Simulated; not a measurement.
# CsH: single points about a listed cell, part 2 of 2

Aim: see how energy, forces, stress and gap of CsH answer to random distortions, swapped elements, distortions that keep the symmetry, other functionals. Nothing is relaxed unless a step says so.

DFT PBE, scalar-relativistic, plane waves, PAW.

## 7. One element swapped, cell strained: Cs → Li

Input file input.yaml:

```yaml
crystal:
  lattice:
    - [2.80879619, 0.0, 0.0]
    - [0.0, 2.80879619, 0.0]
    - [0.0, 0.0, 2.80879619]
  atoms:
    - { symbol: Li, position: [0.0, 0.0, 0.0] }
    - { symbol: H, position: [0.5, 0.5, 0.5] }
basis:
  ecutwfc: 420
kpoints:
  mp_grid: { grid: [10, 10, 10] }
hamiltonian:
  xc: pbe
scf:
  occupations: { method: gaussian, width: 0.02 }
output:
  forces: true
  stress: true
  eigenvalues: true
```

The run is started by

```sh
dft run input.yaml --threads 1 --pin off --max-ram 1331MiB --backend cpu --events-out ev --progress --plain --runs-dir out
```

The log of the run (excerpt; [...] marks lines left out):

```text
Warning: RAYON_NUM_THREADS=1 ignored (pool sized by the plan → 1); use --threads N
[...]
Pseudopotentials: kind: paw
Pseudopotential: Li, paw, valence charge 3, recommended cutoff 420 eV (normal), Li.paw
Pseudopotential: H, paw, valence charge 1, recommended cutoff 420 eV (normal), H.paw
Functional definition: PBE
[...]
Crystal: 2 atoms, lattice volume = 22.160 Å³
Basis set: ecut = 420 eV, 461 PW (Γ), exchange–correlation on 40×40×40 points (8 copies of the dense FFT grid, shifted against one another)
Bands: 6, of which v1, the nominal top of the filled ones, is band 2 counted from 1 (1 counted from 0)
Symmetry: 48 space group operations
Space group: Pm-3m (ITA 221), of the structure as read, at distance tolerance 2.8e-5 Å
k-points: 56 of 1000
[...]
SCF iter   1: F=—  HF=-220.750950 eV  |F-HF|=—  |Δ(HF+E_count)|=         —  Δρ=5.71e-3  dr2=7.64e-3  ethr=1.77e-3  ⟨swp⟩=5.3  Hψ=2723  notcnv=0
[...]
SCF iter   6: F=-220.748953 eV  HF=-220.748953 eV  |F-HF|=4.76e-10  |Δ(HF+E_count)|=   2.63e-8  Δρ=1.94e-6  dr2=8.80e-10  ethr=1.81e-9  ⟨swp⟩=2.0  Hψ=951  notcnv=0
[...]
SCF converged after 6 iterations
Free energy (F): -220.748953 eV
[...]
E sigma→0 (E₀):  -220.748953 eV
Fermi energy:    2.213319 eV
[...]
--- Forces (eV/Å), atoms counted from 1 ---
  atom   1  Li    -0.00000000    -0.00000000    -0.00000000
  atom   2  H      0.00000000    -0.00000000    -0.00000000
[...]
--- Stress (GPa, compression-positive) ---
       -6.851993       0.000000       0.000000
        0.000000      -6.851993       0.000000
       -0.000000       0.000000      -6.851993
  P = ⅓ Tr σ = -6.8520 GPa (-68.520 kbar)
--- Band table (eV; the first three rows and the last of 56) ---
  k-point 0: bands = ["-45.9139", "-4.9252", "11.0089", "11.9966", "11.9966", "11.9966"]
[...]
```

It took 0.79 s on 1 thread of an Arm CPU, shared host; peak memory 0.24 GiB.

## 8. Another functional, on a distorted cell: r2SCAN

What differs from the listed cell: strain xx, yy, zz, yz, xz, xy = +3.4, +3.4, +3.4, +0.0, +0.0, +0.0 %.

Input file input.yaml:

```yaml
crystal:
  lattice:
    - [3.9499145301, 0.0, 0.0]
    - [0.0, 3.9499145301, 0.0]
    - [0.0, 0.0, 3.9499145301]
  atoms:
    - { symbol: Cs, position: [0.0, 0.0, 0.0] }
    - { symbol: H, position: [0.5, 0.5, 0.5] }
basis:
  ecutwfc: 500
kpoints:
  mp_grid: { grid: [8, 8, 8] }
hamiltonian:
  xc: r2scan
scf:
  occupations: { method: gaussian, width: 0.02 }
output:
  forces: true
  stress: true
  eigenvalues: true
  populations: true
```

The run is started by

```sh
dft run input.yaml --threads 1 --pin off --max-ram 1331MiB --backend cpu --events-out ev --progress --plain --runs-dir out
```

The log of the run (excerpt; [...] marks lines left out):

```text
Warning: RAYON_NUM_THREADS=1 ignored (pool sized by the plan → 1); use --threads N
[...]
[... 4 set-up lines as earlier in the session ...]
[...]
Crystal: 2 atoms, lattice volume = 61.626 Å³
Basis set: ecut = 500 eV, 1551 PW (Γ), exchange–correlation on 120×120×120 points (64 copies of the dense FFT grid, shifted against one another)
Bands: 9, of which v1, the nominal top of the filled ones, is band 5 counted from 1 (4 counted from 0)
[... 2 set-up lines as earlier in the session ...]
k-points: 35 of 512
[...]
SCF iter   1: F=—  HF=-5702.333239 eV  |F-HF|=—  |Δ(HF+E_count)|=         —  Δρ=3.50e-3  dr2=9.35e-3  dr2_τ=5.04e-4  ethr=1.77e-3  ⟨swp⟩=7.0  Hψ=2839  notcnv=0
[...]
SCF iter   6: F=-5702.337120 eV  HF=-5702.337120 eV  |F-HF|=1.46e-11  |Δ(HF+E_count)|=   1.26e-8  Δρ=7.06e-7  dr2=3.51e-10  dr2_τ=1.35e-11  ethr=8.71e-11  ⟨swp⟩=2.1  Hψ=1108  notcnv=0
[...]
SCF converged after 6 iterations
Free energy (F): -5702.337120 eV
[...]
E sigma→0 (E₀):  -5702.337120 eV
Fermi energy:    4.958754 eV
[...]
--- Forces (eV/Å), atoms counted from 1 ---
  atom   1  Cs    -0.00000000     0.00000000     0.00000000
  atom   2  H      0.00000000    -0.00000000     0.00000000
[...]
--- Stress (GPa, compression-positive) ---
       -1.149567       0.000000       0.000000
       -0.000000      -1.149567       0.000000
        0.000000       0.000000      -1.149567
  P = ⅓ Tr σ = -1.1496 GPa (-11.496 kbar)
--- Band table (eV; the first three rows and the last of 35) ---
  k-point 0: bands = ["-19.0888", "-4.9661", "-4.9661", "-4.9661", "1.6482", "7.2611", "7.2611", "10.6412", "12.8853"]
[...]
--- Löwdin populations: 2 sites ---
  site symbol       q [e]
     0     Cs      8.2913
     1      H      1.6212
  spilling = 0.008752 (of n_electrons = 10.000000)
```

Run time: 5.8 s. Hardware: 1 thread of an Arm CPU, shared host; peak memory 0.41 GiB.

Per atom:

```
atom  Löwdin electrons
 Cs1              8.29
  H2              1.62
```

## 9. A distortion that keeps the symmetry

What differs from the listed cell: strain xx, yy, zz, yz, xz, xy = -3.1, -3.1, -3.1, +0.0, +0.0, +0.0 %.

Input file input.yaml:

```yaml
crystal:
  lattice:
    - [3.7013743182, 0.0, 0.0]
    - [0.0, 3.7013743182, 0.0]
    - [0.0, 0.0, 3.7013743182]
  atoms:
    - { symbol: Cs, position: [0.0, 0.0, 0.0] }
    - { symbol: H, position: [0.5, 0.5, 0.5] }
basis:
  ecutwfc: 420
kpoints:
  mp_grid: { grid: [8, 8, 8] }
hamiltonian:
  xc: pbe
scf:
  occupations: { method: gaussian, width: 0.02 }
output:
  forces: true
  stress: true
  eigenvalues: true
  populations: true
```

The run is started by

```sh
dft run input.yaml --threads 1 --pin off --max-ram 1331MiB --backend cpu --events-out ev --progress --plain --runs-dir out
```

The log of the run (excerpt; [...] marks lines left out):

```text
Warning: RAYON_NUM_THREADS=1 ignored (pool sized by the plan → 1); use --threads N
[...]
[... 4 set-up lines as earlier in the session ...]
[...]
Crystal: 2 atoms, lattice volume = 50.709 Å³
Basis set: ecut = 420 eV, 1021 PW (Γ), exchange–correlation on 50×50×50 points (8 copies of the dense FFT grid, shifted against one another)
Bands: 9, of which v1, the nominal top of the filled ones, is band 5 counted from 1 (4 counted from 0)
[... 1 set-up line as earlier in the session ...]
Space group: Pm-3m (ITA 221), of the structure as read, at distance tolerance 3.7e-5 Å
k-points: 35 of 512
[...]
SCF iter   1: F=—  HF=-5686.820618 eV  |F-HF|=—  |Δ(HF+E_count)|=         —  Δρ=1.35e-3  dr2=2.10e-3  ethr=1.77e-3  ⟨swp⟩=7.2  Hψ=2773  notcnv=0
[...]
SCF iter   6: F=-5686.820946 eV  HF=-5686.820946 eV  |F-HF|=5.82e-11  |Δ(HF+E_count)|=   6.72e-9  Δρ=8.47e-7  dr2=2.11e-10  ethr=1.59e-10  ⟨swp⟩=2.7  Hψ=1127  notcnv=0
[...]
SCF converged after 6 iterations
Free energy (F): -5686.820946 eV
[...]
E sigma→0 (E₀):  -5686.820946 eV
Fermi energy:    6.437458 eV
[...]
--- Forces (eV/Å), atoms counted from 1 ---
  atom   1  Cs    -0.00000000    -0.00000000     0.00000000
  atom   2  H      0.00000000    -0.00000000     0.00000000
[...]
--- Stress (GPa, compression-positive) ---
        1.882355       0.000000       0.000000
        0.000000       1.882355       0.000000
        0.000000       0.000000       1.882355
  P = ⅓ Tr σ = 1.8824 GPa (18.824 kbar)
--- Band table (eV; the first three rows and the last of 35) ---
  k-point 0: bands = ["-16.6394", "-2.5273", "-2.5273", "-2.5273", "3.0906", "8.4831", "8.4831", "13.0528", "15.1785"]
[...]
--- Löwdin populations: 2 sites ---
  site symbol       q [e]
     0     Cs      8.2859
     1      H      1.6038
  spilling = 0.011021 (of n_electrons = 10.000000)
```

Wall time 1.8 s (1 thread of an Arm CPU, shared host); peak memory 0.28 GiB.

By site:

| atom | Löwdin electrons |
| --- | --- |
| Cs1 | 8.29 |
| H2 | 1.60 |

## 10. Another functional, on a distorted cell: r2SCAN

The change: strain xx, yy, zz, yz, xz, xy = +1.6, +1.6, +1.6, +0.0, +0.0, +0.0 %.

Input file input.yaml:

```yaml
crystal:
  lattice:
    - [3.8782811859, 0.0, 0.0]
    - [0.0, 3.8782811859, 0.0]
    - [0.0, 0.0, 3.8782811859]
  atoms:
    - { symbol: Cs, position: [0.0, 0.0, 0.0] }
    - { symbol: H, position: [0.5, 0.5, 0.5] }
basis:
  ecutwfc: 500
kpoints:
  mp_grid: { grid: [8, 8, 8] }
hamiltonian:
  xc: r2scan
scf:
  occupations: { method: gaussian, width: 0.02 }
output:
  forces: true
  stress: true
  eigenvalues: true
```

The run is started by

```sh
dft run input.yaml --threads 1 --pin off --max-ram 1331MiB --backend cpu --events-out ev --progress --plain --runs-dir out
```

The log of the run (excerpt; [...] marks lines left out):

```text
Warning: RAYON_NUM_THREADS=1 ignored (pool sized by the plan → 1); use --threads N
[...]
[... 4 set-up lines as earlier in the session ...]
[...]
Crystal: 2 atoms, lattice volume = 58.333 Å³
Basis set: ecut = 500 eV, 1419 PW (Γ), exchange–correlation on 120×120×120 points (64 copies of the dense FFT grid, shifted against one another)
Bands: 9, of which v1, the nominal top of the filled ones, is band 5 counted from 1 (4 counted from 0)
[... 2 set-up lines as earlier in the session ...]
k-points: 35 of 512
[...]
SCF iter   1: F=—  HF=-5702.348824 eV  |F-HF|=—  |Δ(HF+E_count)|=         —  Δρ=3.58e-3  dr2=8.41e-3  dr2_τ=5.70e-4  ethr=1.77e-3  ⟨swp⟩=6.8  Hψ=2834  notcnv=0
[...]
SCF iter   6: F=-5702.355613 eV  HF=-5702.355613 eV  |F-HF|=5.37e-11  |Δ(HF+E_count)|=   1.24e-8  Δρ=8.38e-7  dr2=3.72e-10  dr2_τ=3.28e-11  ethr=1.15e-10  ⟨swp⟩=2.1  Hψ=1157  notcnv=0
[...]
SCF converged after 6 iterations
Free energy (F): -5702.355613 eV
[...]
E sigma→0 (E₀):  -5702.355613 eV
Fermi energy:    5.386602 eV
[...]
--- Forces (eV/Å), atoms counted from 1 ---
  atom   1  Cs    -0.00000000     0.00000000     0.00000000
  atom   2  H      0.00000000    -0.00000000     0.00000000
[...]
--- Stress (GPa, compression-positive) ---
       -0.621367       0.000000       0.000000
        0.000000      -0.621367       0.000000
        0.000000       0.000000      -0.621367
  P = ⅓ Tr σ = -0.6214 GPa (-6.214 kbar)
--- Band table (eV; the first three rows and the last of 35) ---
  k-point 0: bands = ["-18.6632", "-4.4532", "-4.4532", "-4.4532", "1.9789", "7.6454", "7.6454", "11.4407", "13.5872"]
[...]
```

It took 5.3 s on 1 thread of an Arm CPU, shared host; peak memory 0.41 GiB.

## 11. Results

What follows sums up all 2 parts.

| step | case | energy (meV/atom) | pressure (GPa) | largest force (eV/Å) | gap on the mesh (eV) |
| --- | --- | --- | --- | --- | --- |
| 3 | one element swapped, cell strained: Cs → K | n/a | -1.9 | 0.00 | 2.03 |
| 4 | functional and cell changed: r2SCAN | n/a | -0.4 | 0.00 | 3.17 |
| 5 | a random distortion, cell strained | +0.0 | -0.9 | 0.04 | 2.35 |
| 7 | one element swapped, cell strained: Cs → Li | n/a | -6.9 | 0.00 | 0.83 |
| 8 | another functional, on a distorted cell: r2SCAN | n/a | -1.1 | 0.00 | 3.00 |
| 9 | a distortion that keeps the symmetry | -0.9 | 1.9 | 0.00 | 2.72 |
| 10 | another functional, on a distorted cell: r2SCAN | n/a | -0.6 | 0.00 | 3.13 |

Energies are counted from step 5, with the smearing taken to zero. Other atoms or functionals have another zero of energy (n/a). 

Among the distorted cells of the listed formula and level the gap runs from 2.35 eV to 2.72 eV.

The gaps are Kohn-Sham values of a semilocal functional, not quasiparticle or optical gaps. Such gaps usually fall short of the measured ones.
